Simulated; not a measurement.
# C₆H₁₂O: single points with varied inputs

How do the results and run time of C₆H₁₂O respond when the settings are drawn wide?

Method: the settings change from run to run; program: unnamed code, Gaussian basis.

## Step 1: The molecule

The structure was relaxed beforehand with PBE0-D4 in a triple-zeta def2 set.

19 atoms, charge 0, spin multiplicity 1.

Atoms are counted from 1 here; the program's logs count them from 0.

Bond lengths: C1–C2 1.330 Å, C1–H8 1.081 Å, C1–H9 1.081 Å, C2–O3 1.343 Å, C2–H10 1.085 Å, O3–C4 1.414 Å, C4–C5 1.510 Å, C4–H11 1.097 Å, C4–H12 1.099 Å, C5–C6 1.523 Å, C5–H13 1.094 Å, C5–H14 1.095 Å, C6–C7 1.521 Å, C6–H15 1.096 Å, C6–H16 1.094 Å, C7–H17 1.093 Å, C7–H18 1.092 Å, C7–H19 1.094 Å. Angles: C2–C1–H8 123.6°, C2–C1–H9 118.6°, H8–C1–H9 117.8°, C1–C2–O3 128.2°, C1–C2–H10 121.6°, O3–C2–H10 110.2°, C2–O3–C4 116.8°, O3–C4–C5 108.2°, O3–C4–H11 109.1°, O3–C4–H12 109.5°, C5–C4–H11 111.7°, C5–C4–H12 110.7°, H11–C4–H12 107.6°, C4–C5–C6 113.2°, C4–C5–H13 108.1°, C4–C5–H14 108.9°, C6–C5–H13 109.7°, C6–C5–H14 110.0° and more.

## Step 2: revPBE0/def2-mTZVP

Set apart from the defaults: density fitting with def2-universal-jkfit.

File in.yaml:

```yaml
crystal:
  periodic: [false, false, false]
  atoms:
    - {symbol: C, position_ang: [-0.224219, -3.164369, -0.380537]}
    - {symbol: C, position_ang: [-1.347139, -2.488709, -0.151723]}
    - {symbol: O, position_ang: [-1.509462, -1.159987, -0.045781]}
    - {symbol: C, position_ang: [-0.349501, -0.362988, -0.185171]}
    - {symbol: C, position_ang: [-0.748592, 1.084120, -0.023121]}
    - {symbol: C, position_ang: [0.404900, 2.053149, -0.246338]}
    - {symbol: C, position_ang: [1.526060, 1.935568, 0.774869]}
    - {symbol: H, position_ang: [0.739962, -2.694216, -0.515495]}
    - {symbol: H, position_ang: [-0.270973, -4.242840, -0.436684]}
    - {symbol: H, position_ang: [-2.298748, -2.993939, -0.022353]}
    - {symbol: H, position_ang: [0.387656, -0.666206, 0.568094]}
    - {symbol: H, position_ang: [0.096027, -0.534498, -1.175032]}
    - {symbol: H, position_ang: [-1.552949, 1.296942, -0.733545]}
    - {symbol: H, position_ang: [-1.167971, 1.225964, 0.978738]}
    - {symbol: H, position_ang: [0.809362, 1.909888, -1.255193]}
    - {symbol: H, position_ang: [0.006662, 3.072015, -0.225156]}
    - {symbol: H, position_ang: [2.029805, 0.967513, 0.722545]}
    - {symbol: H, position_ang: [2.284865, 2.704879, 0.615687]}
    - {symbol: H, position_ang: [1.142655, 2.053115, 1.792597]}
basis:
  gaussian: {orbitals: def2-mTZVP, fitting: {mean_field: def2-universal-jkfit}}
hamiltonian: {xc: {name: revPBE0}}
output: {forces: true}
```

The run is started by

```sh
dft run in.yaml --threads 2 --pin off --events-out ev --progress --plain --max-ram 32768MiB --backend cpu
```

Log, shortened:

```text
Functional definition: revPBE0
  name "revPBE0"
  cite "Zhang & Yang, Phys. Rev. Lett. 80, 890 (1998) doi:10.1103/PhysRevLett.80.890"
  cite "Adamo & Barone, J. Chem. Phys. 110, 6158 (1999) doi:10.1063/1.478522"
  cite "Perdew, Burke & Ernzerhof, Phys. Rev. Lett. 77, 3865 (1996) doi:10.1103/PhysRevLett.77.3865"
[...]
743 factors; integrals over basis functions are off by at most 8.7e-1 eV
[...]
mean field -8462.93086684 eV, -311.0069729760 hartree, gradient 2.6e-5 eV, S^2 0.000000; 0 other end points of the search recorded, 0 dependent functions left out
[...]
reference -8462.93091735 eV, -311.0069748319 hartree; 28, 28 occupied and 146, 146 virtual orbitals, 743 factors
Total energy: -8462.93091735 eV, -311.0069748319 hartree
Atom 0 at    -0.224219    -3.164369    -0.380537 Å, force     0.097786    -0.118409    -0.023618 eV/Å
Atom 1 at    -1.347139    -2.488709    -0.151723 Å, force    -0.088945    -0.217277     0.001772 eV/Å
Atom 2 at    -1.509462    -1.159987    -0.045781 Å, force    -0.294443     0.159464     0.055478 eV/Å
Atom 3 at    -0.349501    -0.362988    -0.185171 Å, force     0.205721    -0.008228    -0.032139 eV/Å
Atom 4 at    -0.748592     1.084120    -0.023121 Å, force    -0.112927     0.066020     0.027547 eV/Å
Atom 5 at     0.404900     2.053149    -0.246338 Å, force     0.016239     0.085209    -0.081589 eV/Å
Atom 6 at     1.526060     1.935568     0.774869 Å, force     0.085615     0.007956     0.066168 eV/Å
Atom 7 at     0.739962    -2.694216    -0.515495 Å, force     0.037484    -0.048112    -0.010530 eV/Å
Atom 8 at    -0.270973    -4.242840    -0.436684 Å, force     0.031480    -0.043479    -0.007902 eV/Å
Atom 9 at    -2.298748    -2.993939    -0.022353 Å, force    -0.017356    -0.017191     0.001757 eV/Å
Atom 10 at     0.387656    -0.666206     0.568094 Å, force    -0.007016     0.013465    -0.013512 eV/Å
Atom 11 at     0.096027    -0.534498    -1.175032 Å, force     0.011207     0.015245     0.004453 eV/Å
Atom 12 at    -1.552949     1.296942    -0.733545 Å, force    -0.020692     0.014505    -0.006181 eV/Å
Atom 13 at    -1.167971     1.225964     0.978738 Å, force    -0.021959     0.008044     0.004956 eV/Å
Atom 14 at     0.809362     1.909888    -1.255193 Å, force     0.011485     0.018966    -0.023447 eV/Å
Atom 15 at     0.006662     3.072015    -0.225156 Å, force    -0.006936     0.031049    -0.005508 eV/Å
Atom 16 at     2.029805     0.967513     0.722545 Å, force     0.032606     0.007056     0.012234 eV/Å
Atom 17 at     2.284865     2.704879     0.615687 Å, force     0.026705     0.019644     0.004751 eV/Å
Atom 18 at     1.142655     2.053115     1.792597 Å, force     0.013946     0.006073     0.025309 eV/Å
Dipole moment:     0.155995     0.173932    -0.017380 e Å
```

Run time: 3.3 s. Hardware: 2 threads of AMD EPYC 7R13, shared host; peak memory 0.82 GiB.

Largest force 0.339 eV/Å, dipole 1.13 D.

## Step 3: BLYP/x2c-TZVPPall

This run has D3(BJ) with three-body dispersion.

in.yaml, as its differences from that of step 2:

```diff
@@ -23,4 +23,3 @@
 basis:
-  gaussian: {orbitals: def2-mTZVP, fitting: {mean_field: def2-universal-jkfit}}
-hamiltonian: {xc: {name: revPBE0}}
-output: {forces: true}
+  gaussian: {orbitals: x2c-TZVPPall}
+hamiltonian: {xc: {name: BLYP}, dispersion: d3bjatm}
```

The run is started by

```sh
dft run in.yaml --threads 2 --pin off --events-out ev --progress --plain --max-ram 32768MiB --backend cuda --devices 0, --max-vram 18GiB
```

Log:

```text
Functional definition: BLYP
  name "BLYP"
  cite "Becke, Phys. Rev. A 38, 3098 (1988) doi:10.1103/PhysRevA.38.3098"
  cite "Lee, Yang & Parr, Phys. Rev. B 37, 785 (1988) doi:10.1103/PhysRevB.37.785"
  parameter beta = 0.0042
  parameter a = 0.04918
  parameter b = 0.132
  parameter c = 0.2533
  parameter d = 0.349
  exchange = b88_x(beta = beta)
  correlation = lyp_c(a = a, b = b, c = c, d = d)
1939 factors; their error is unknown
mean field evaluation 1: about -8442.8412 eV, gradient 1.0e2 eV
mean field evaluation 2: about -8401.8549 eV, gradient 1.6e2 eV
mean field evaluation 4: about -8467.2289 eV, gradient 1.2e1 eV
mean field evaluation 8: about -8467.5423 eV, gradient 2.9e-1 eV
mean field evaluation 16: about -8467.4865 eV, gradient 2.6e-3 eV
mean field -8467.48646664 eV, -311.1743881804 hartree, gradient 4.8e-5 eV, S^2 0.000000; 0 other end points of the search recorded, 0 dependent functions left out
reference -8467.48694261 eV, -311.1744056721 hartree; 28, 28 occupied and 357, 357 virtual orbitals, 1939 factors
Total energy: -8468.29783881 eV, -311.2042055578 hartree
Relativity: scalar
```

Wall time 3.6 s (1 × H100 (card shared with other runs) with 2 threads of AMD EPYC 7R13, shared host); peak host memory 0.88 GiB.

## Step 4: B97M-V/STO-3G

This run has the search for lower states set to off.

in.yaml, as its differences from that of step 3:

```diff
@@ -23,3 +23,4 @@
 basis:
-  gaussian: {orbitals: x2c-TZVPPall}
-hamiltonian: {xc: {name: BLYP}, dispersion: d3bjatm}
+  gaussian: {orbitals: STO-3G}
+hamiltonian: {xc: {name: B97M-V}}
+scf: {lower_state_search: off}
```

The run is started by

```sh
dft run in.yaml --threads 2 --pin off --events-out ev --progress --plain --max-ram 32768MiB --backend cpu
```

Log, shortened:

```text
Functional definition: B97M-V
  name "B97M-V"
  cite "Mardirossian & Head-Gordon, J. Chem. Phys. 142, 074111 (2015) doi:10.1063/1.4907719"
  cite "Becke, J. Chem. Phys. 107, 8554 (1997) doi:10.1063/1.475007"
  cite "Vydrov & Van Voorhis, J. Chem. Phys. 133, 244103 (2010) doi:10.1063/1.3521275"
  # Of w^i u^j: cxij and so on, Table III.
[...]
  gx(w, u) = cx00 + cx01*u + cx02*u^2 + (cx10 + cx11*u)*w
  gss(w, u) = css00 + css02*u^2 + css10*w + (css32*w^3 + css42*w^4)*u^2
  gos(w, u) = cos00 + cos01*u + cos03*u^3 + cos10*w + cos32*w^3*u^2
[...]
      + integral(e_c_pw_mod_opposite_spin*gos(b97_w_opposite, b97_u_opposite)) + vv10(b, c)
[...]
672 factors; integrals over basis functions are off by at most 4.0e-5 eV
[...]
mean field -8359.91082518 eV, -307.2210562744 hartree, gradient 6.1e-6 eV, S^2 0.000000; 0 other end points of the search recorded, 0 dependent functions left out
reference -8359.91087027 eV, -307.2210579315 hartree; 28, 28 occupied and 19, 19 virtual orbitals, 672 factors
Total energy: -8359.91087027 eV, -307.2210579315 hartree
Checks for a lower state left out: stability, starts, cluster_reference, orbital_swaps, neighbouring_geometries, increment
```

It took 2.9 s on 2 threads of AMD EPYC 7R13, shared host; peak memory 0.82 GiB.

## Step 5: B2GP-PLYP/def2-mTZVPP

Set apart from the defaults: high accuracy.

in.yaml, as its differences from that of step 4:

```diff
@@ -23,4 +23,4 @@
 basis:
-  gaussian: {orbitals: STO-3G}
-hamiltonian: {xc: {name: B97M-V}}
-scf: {lower_state_search: off}
+  gaussian: {orbitals: def2-mTZVPP}
+hamiltonian: {xc: {name: B2GP-PLYP}}
+accuracy: high
```

The command is unchanged.

Log, shortened:

```text
Functional definition: B2GP-PLYP
  name "B2GP-PLYP"
  cite "Karton, Tarnopolsky, Lamère, Schatz & Martin, J. Phys. Chem. A 112, 12868 (2008) doi:10.1021/jp801805p"
  cite "Becke, Phys. Rev. A 38, 3098 (1988) doi:10.1103/PhysRevA.38.3098"
  cite "Lee, Yang & Parr, Phys. Rev. B 37, 785 (1988) doi:10.1103/PhysRevB.37.785"
[...]
4592 factors; integrals over basis functions are off by at most 4.2e-8 eV
[...]
mean field -8443.71436689 eV, -310.3007796282 hartree, gradient 4.3e-8 eV, S^2 0.000000; 0 other end points of the search recorded, 0 dependent functions left out
7 core orbitals not correlated: weight in the atoms' cores, before any rotation towards them, 1.000 or more for the frozen orbitals, at most 0.000 for the correlated occupied ones
reference -8443.71439178 eV, -310.3007805428 hartree; 21, 21 occupied and 170, 170 virtual orbitals, 4592 factors
second order -34.20798196 eV of doubles, -0.00000000 eV of singles
Total energy: -8456.02926529 eV, -310.7533437968 hartree
```

Wall time 23 s (2 threads of AMD EPYC 7R13, shared host); peak memory 1.4 GiB.

## Step 6: B3LYP5/def2-TZVPP

Set apart from the defaults: charge +1, multiplicity 2, relativity set to scalar.

in.yaml, as its differences from that of step 5:

```diff
@@ -23,4 +23,5 @@
 basis:
-  gaussian: {orbitals: def2-mTZVPP}
-hamiltonian: {xc: {name: B2GP-PLYP}}
-accuracy: high
+  gaussian: {orbitals: def2-TZVPP}
+total_charge: 1
+magnetization: {spin_polarized: true, initial_magnetization: 1}
+hamiltonian: {xc: {name: B3LYP5}, pseudopotentials: {relativity: scalar}}
```

The run is started by

```sh
dft run in.yaml --threads 2 --pin off --events-out ev --progress --plain --max-ram 32768MiB --backend cuda --devices 0, --max-vram 18GiB
```

Log, shortened:

```text
Functional definition: B3LYP5
  name "B3LYP5"
  cite "Stephens, Devlin, Chabalowski & Frisch, J. Phys. Chem. 98, 11623 (1994) doi:10.1021/j100096a001"
  cite "Becke, Phys. Rev. A 38, 3098 (1988) doi:10.1103/PhysRevA.38.3098"
  cite "Lee, Yang & Parr, Phys. Rev. B 37, 785 (1988) doi:10.1103/PhysRevB.37.785"
  cite "Vosko, Wilk & Nusair, Can. J. Phys. 58, 1200 (1980) doi:10.1139/p80-159"
[...]
1939 factors; their error is unknown
[...]
mean field -8457.26580628 eV, -310.7987858402 hartree, gradient 1.2e-5 eV, S^2 0.760895; 5 other end points of the search recorded, 0 dependent functions left out
reference -8457.26612731 eV, -310.7987976379 hartree; 28, 27 occupied and 357, 358 virtual orbitals, 1939 factors
Total energy: -8457.26612731 eV, -310.7987976379 hartree
Relativity: scalar
```

Run time: 11 s. Hardware: 1 × H100 (card shared with other runs) with 2 threads of AMD EPYC 7R13, shared host; peak host memory 0.97 GiB.

⟨S²⟩ 0.761.

## Step 7: wB97M-V/cc-pVDZ

Options: atoms shaken by 0.08 Å.

File in.yaml:

```yaml
crystal:
  periodic: [false, false, false]
  atoms:
    - {symbol: C, position_ang: [-0.299014, -3.124637, -0.275241]}
    - {symbol: C, position_ang: [-1.360124, -2.416807, -0.140756]}
    - {symbol: O, position_ang: [-1.577170, -1.142852, 0.015571]}
    - {symbol: C, position_ang: [-0.383317, -0.427248, -0.219249]}
    - {symbol: C, position_ang: [-0.607358, 1.139532, 0.033502]}
    - {symbol: C, position_ang: [0.433907, 2.070081, -0.236890]}
    - {symbol: C, position_ang: [1.526609, 1.883055, 0.749399]}
    - {symbol: H, position_ang: [0.653982, -2.780282, -0.478731]}
    - {symbol: H, position_ang: [-0.387385, -4.302390, -0.402319]}
    - {symbol: H, position_ang: [-2.340623, -2.937787, -0.131157]}
    - {symbol: H, position_ang: [0.470447, -0.642704, 0.592457]}
    - {symbol: H, position_ang: [0.107658, -0.541692, -1.233280]}
    - {symbol: H, position_ang: [-1.494204, 1.235161, -0.706157]}
    - {symbol: H, position_ang: [-1.268159, 1.384300, 0.882577]}
    - {symbol: H, position_ang: [0.744474, 1.992904, -1.363981]}
    - {symbol: H, position_ang: [0.010280, 3.155829, -0.270231]}
    - {symbol: H, position_ang: [1.972703, 1.010456, 0.791070]}
    - {symbol: H, position_ang: [2.327649, 2.742448, 0.683080]}
    - {symbol: H, position_ang: [1.204465, 2.058096, 1.660864]}
basis:
  gaussian: {orbitals: cc-pVDZ}
hamiltonian: {xc: {name: wB97M-V}}
```

The run is started by

```sh
dft run in.yaml --threads 2 --pin off --events-out ev --progress --plain --max-ram 32768MiB --backend cpu
```

Log, shortened:

```text
Functional definition: wB97M-V
  name "wB97M-V"
  cite "Mardirossian & Head-Gordon, J. Chem. Phys. 144, 214110 (2016) doi:10.1063/1.4952647"
  cite "Becke, J. Chem. Phys. 107, 8554 (1997) doi:10.1063/1.475007"
  cite "Vydrov & Van Voorhis, J. Chem. Phys. 133, 244103 (2010) doi:10.1063/1.3521275"
  # Of w^i u^j: cxij and so on, Table III.
[...]
  gx(w, u) = 1 - cx + cx01*u + cx10*w
  gss(w, u) = css00 + css04*u^4 + css10*w + css20*w^2 + css43*w^4*u^3
  gos(w, u) = cos00 + cos10*w + (cos20 + cos21*u)*w^2 + (cos60 + cos61*u)*w^6
[...]
      + integral(e_c_pw_mod_opposite_spin*gos(b97_w_opposite, b97_u_opposite)) + vv10(b, c)
1911 factors; their error is unknown
499 factors; integrals over basis functions are off by at most 6.2e-6 eV
[...]
mean field -8457.64938607 eV, -310.8128821374 hartree, gradient 1.8e-5 eV, S^2 0.000000; 0 other end points of the search recorded, 0 dependent functions left out
reference -8457.64943731 eV, -310.8128840205 hartree; 28, 28 occupied and 130, 130 virtual orbitals, 1911 factors
Total energy: -8457.64943731 eV, -310.8128840205 hartree
```

It took 10 s on 2 threads of AMD EPYC 7R13, shared host; peak memory 0.82 GiB.

[end of part 1 of 2]
